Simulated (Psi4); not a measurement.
# M06-L/def2-SVPD run of SiHCl3 (trichlorosilane)

Aim: the vertical singlet–triplet gap of SiHCl3 (trichlorosilane) at M06-L/def2-SVPD, from 2 runs. 

The results are computed with Psi4 1.11.

2 further runs of the same task are left out: 1 that didn't finish, 1 set aside as unsound or not needed. Runs told in other sessions of the task aren't counted.

**The experiment to reproduce.**

NIST CCCBDB quotes, for the gas: dipole moment 0.86 D.

How close the calculation comes is told below.

## Step 1: The structure to begin with

SiHCl3: 5 atoms, total charge 0, spin state singlet. As SMILES, `Cl[SiH](Cl)Cl`. Geometry: relaxed at PBE0-D4/def2-TZVP.

Bond lengths: Cl1–Si2 2.030 Å, Si2–Cl3 2.030 Å, Si2–Cl4 2.030 Å, Si2–H5 1.469 Å. Angles: Cl1–Si2–Cl3 109.5°, Cl1–Si2–Cl4 109.5°, Cl3–Si2–Cl4 109.5°, Cl1–Si2–H5 109.5°, Cl3–Si2–H5 109.4°, Cl4–Si2–H5 109.4°.

## Step 2: Energy and gradient at M06-L/def2-SVPD

Contents of input.dat:

```
memory 2.2 GB

molecule system {
  0 1
  Cl     3.19539460    -1.07984620     1.68540894
  Si    -0.15363473    -0.02398062     0.14256094
  Cl     0.03344815     3.65416341    -0.92840355
  Cl    -0.89954743    -2.21196222    -2.91809618
  H     -2.17566058    -0.33837436     2.01851096
  units au
  symmetry c1
}

set {
  reference rks
  puream true
  e_convergence 1e-09
  d_convergence 1e-08
  scf_type pk
  dft_radial_points 99
  dft_spherical_points 590
}

e_tot, wfn = gradient('m06-l/def2-SVPD', return_wfn=True)
oeprop(wfn, 'WIBERG_LOWDIN_INDICES', 'MULLIKEN_CHARGES', 'QUADRUPOLE', title='M06-L')
```

Command:

```
$ psi4 input.dat output.dat -n 1
```

output.dat, shortened:

```text
[...]
  Running in c1 symmetry.
[...]
  Nuclear repulsion =  338.990847856864434
[...]
  Multiplicity = 1
[...]
  Nalpha       = 33
  Nbeta        = 33
[...]
    Number of basis functions: 113
[...]
   @RKS iter   1: -1670.29518118151145    1.12102e-01   2.99621e-03 ADIIS/DIIS
[...]
   @RKS iter  10: -1670.35047809733237   -1.04592e-11   3.21174e-09 DIIS
[...]
    Orbital Energies [Eh]
    ---------------------
    Doubly Occupied:
       1A   -101.170228     2A   -101.170218     3A   -101.170214
       4A    -65.936211     5A     -9.437731     6A     -9.437727
       7A     -9.437723     8A     -7.148380     9A     -7.148375
      10A     -7.148372    11A     -7.141172    12A     -7.141167
      13A     -7.141154    14A     -7.141150    15A     -7.141143
      16A     -7.141141    17A     -5.361986    18A     -3.674369
      19A     -3.674367    20A     -3.670191    21A     -0.845285
      22A     -0.809702    23A     -0.809701    24A     -0.525523
      25A     -0.415392    26A     -0.415391    27A     -0.408236
      28A     -0.342738    29A     -0.342734    30A     -0.322720
      31A     -0.322716    32A     -0.317380    33A     -0.309059
[...]
  @RKS Final Energy: -1670.35047809733237
   => Energetics <=
    Nuclear Repulsion Energy =            338.9908478568644341
    One-Electron Energy =               -2982.6968258999595491
    Two-Electron Energy =                1079.5238509222451739
    DFT Exchange-Correlation Energy =    -106.1683509764824436
    Empirical Dispersion Energy =           0.0000000000000000
    VV10 Nonlocal Energy =                  0.0000000000000000
    Total Energy =                      -1670.3504780973323705
[...]
  -Total Gradient:
     Atom            X                  Y                   Z
    ------   -----------------  -----------------  -----------------
       1       -0.007284508040     0.002204393487    -0.003175308953
       2        0.006640372011     0.001030294484    -0.006158147481
       3       -0.000532256239    -0.007899075512     0.002419838235
       4        0.001467435546     0.004636014887     0.006656915252
       5       -0.000300959511    -0.000040091236     0.000277283077
[...]
 Multipole Moments:
 ------------------------------------------------------------------------------------
     Multipole            Electronic (a.u.)      Nuclear  (a.u.)        Total (a.u.)
 ------------------------------------------------------------------------------------
 L = 1.  Multiply by 2.5417464519 to convert [e a0] to [Debye]
 Dipole X            :          1.4276461           -1.6800177           -0.2523715
 Dipole Y            :          0.2220080           -0.2613269           -0.0393189
 Dipole Z            :         -1.3244998            1.5586836            0.2341839
 Magnitude           :                                                    0.3465248
 L = 2.  Multiply by 1.3450342976 to convert [e a0^2] to [Debye ang]
 Quadrupole XX       :       -211.1541453          173.6115322          -37.5426131
 Quadrupole XY       :         25.0206558          -24.8926131            0.1280427
[...]
  Mulliken Charges: (a.u.)
   Center  Symbol    Alpha    Beta     Spin     Total
       1    CL     8.77202  8.77202  0.00000 -0.54403
       2    SI     6.15523  6.15523  0.00000  1.68954
       3    CL     8.77201  8.77201  0.00000 -0.54403
       4    CL     8.77202  8.77202  0.00000 -0.54404
       5     H     0.52872  0.52872  0.00000 -0.05744
   Total alpha = 33.00000, Total beta = 33.00000, Total charge =  0.00000
  Wiberg Bond Indices using Orthogonal Lowdin Orbitals:
[...]
```

Run time: 29 s. Hardware: 1 thread of AMD EPYC 9R45 (Zen 5), shared host; peak memory 0.84 GiB.

## Step 3: The triplet at the same level

Contents of input.dat:

```
memory 2200 mb

molecule {
  0 3
  Cl
  Si 1 2.029671
  Cl 2 2.029635 1 109.49501
  Cl 2 2.029674 3 109.49494 1 -120.06075
  H 2 1.469038 3 109.44024 1 119.96989
  symmetry c1
  no_reorient
  no_com
}

set {
  reference            uks
  puream               true
  e_convergence        1e-09
  d_convergence        1e-08
  scf_type             pk
  dft_radial_points    99
  dft_spherical_points 590
  maxiter              100
}

result, w = gradient("m06-l/def2-SVPD", return_wfn=True)
oeprop(w, "MAYER_INDICES", "MULLIKEN_CHARGES", "LOWDIN_CHARGES", title="M06-L")
```

Command:

```
$ psi4 -i input.dat -o output.dat -n 1
```

output.dat, shortened:

```text
[...]
  Running in c1 symmetry.
[...]
  Nuclear repulsion =  338.990824912152789
[...]
  Multiplicity = 3
[...]
  Nalpha       = 34
  Nbeta        = 32
[...]
    Number of basis functions: 113
[...]
   @UKS iter   1: -1670.01248483637028    3.94797e-01   2.92438e-03 ADIIS/DIIS
[...]
   @UKS iter  18: -1670.07420371483613    9.09495e-13   2.86344e-09 DIIS
[...]
   @S^2 Observed:                2.004259743E+00
[...]
  @UKS Final Energy: -1670.07420371483613
   => Energetics <=
    Nuclear Repulsion Energy =            338.9908249121527888
    One-Electron Energy =               -2982.4893468553523235
    Two-Electron Energy =                1079.5695259305393847
    DFT Exchange-Correlation Energy =    -106.1452077021757674
    Empirical Dispersion Energy =           0.0000000000000000
    VV10 Nonlocal Energy =                  0.0000000000000000
    Total Energy =                      -1670.0742037148361305
  UHF NO Occupations:
  HONO-2 :   32  A 1.9994874
  HONO-1 :   33  A 1.0000000
[...]
 Multipole Moments:
 ------------------------------------------------------------------------------------
     Multipole            Electronic (a.u.)      Nuclear  (a.u.)        Total (a.u.)
 ------------------------------------------------------------------------------------
 L = 1.  Multiply by 2.5417464519 to convert [e a0] to [Debye]
 Dipole X            :          1.7193582           -1.8842050           -0.1648468
 Dipole Y            :         -0.9911986            1.0863647            0.0951661
 Dipole Z            :         -0.7008539            0.7680026            0.0671487
 Magnitude           :                                                    0.2018415
[...]
  -Total Gradient:
     Atom            X                  Y                   Z
    ------   -----------------  -----------------  -----------------
       1        0.012598337471    -0.007207777708     0.085492996012
       2        0.024661220769    -0.014148173741    -0.010073171043
       3        0.012585048385     0.078088321332    -0.035343011916
       4       -0.061363541856    -0.050020240405    -0.035404809956
       5        0.011488171592    -0.006608895696    -0.004686277274
[...]
```

Run time: 69 s. Hardware: 1 thread of AMD EPYC 9R45 (Zen 5), shared host; peak memory 0.84 GiB.

## Step 4: Outcome

Level: M06-L/def2-SVPD.

| quantity | value |
| --- | --- |
| singlet: total energy | -1670.35048 Eh |
| singlet: dipole moment | 0.88 D |
| singlet: HOMO energy | -8.41 eV |
| singlet: LUMO energy | -0.93 eV |
| singlet: HOMO–LUMO gap | 7.48 eV |
| singlet: largest force on an atom | 0.469 eV/Å |
| triplet: total energy | -1670.07420 Eh |
| triplet: dipole moment | 0.51 D |
| triplet: HOMO energy (highest over α and β) | -1.07 eV |
| triplet: ⟨S²⟩ | 2.004 |
| triplet: largest force on an atom | 4.460 eV/Å |
| vertical energy of the triplet above the singlet | 7.518 eV |

**Reading.** At this shape the triplet lies 7.52 eV (725 kJ/mol) above the singlet. The largest force (singlet) is 0.47 eV/Å: the shape isn't a stationary point for this species at this level. Mulliken charges (singlet) run from -0.54 on Cl4 to +1.69 on Si2; in a basis this large or diffuse they mean little. At M06-L/def2-SVPD: Experiment gives 0.86 D for the dipole moment (NIST CCCBDB), so the computed value is 0.02 D (2.4 %) too high. Mulliken charges (triplet) run from -0.45 on Cl3 to +1.43 on Si2; in a basis this large or diffuse they mean little.
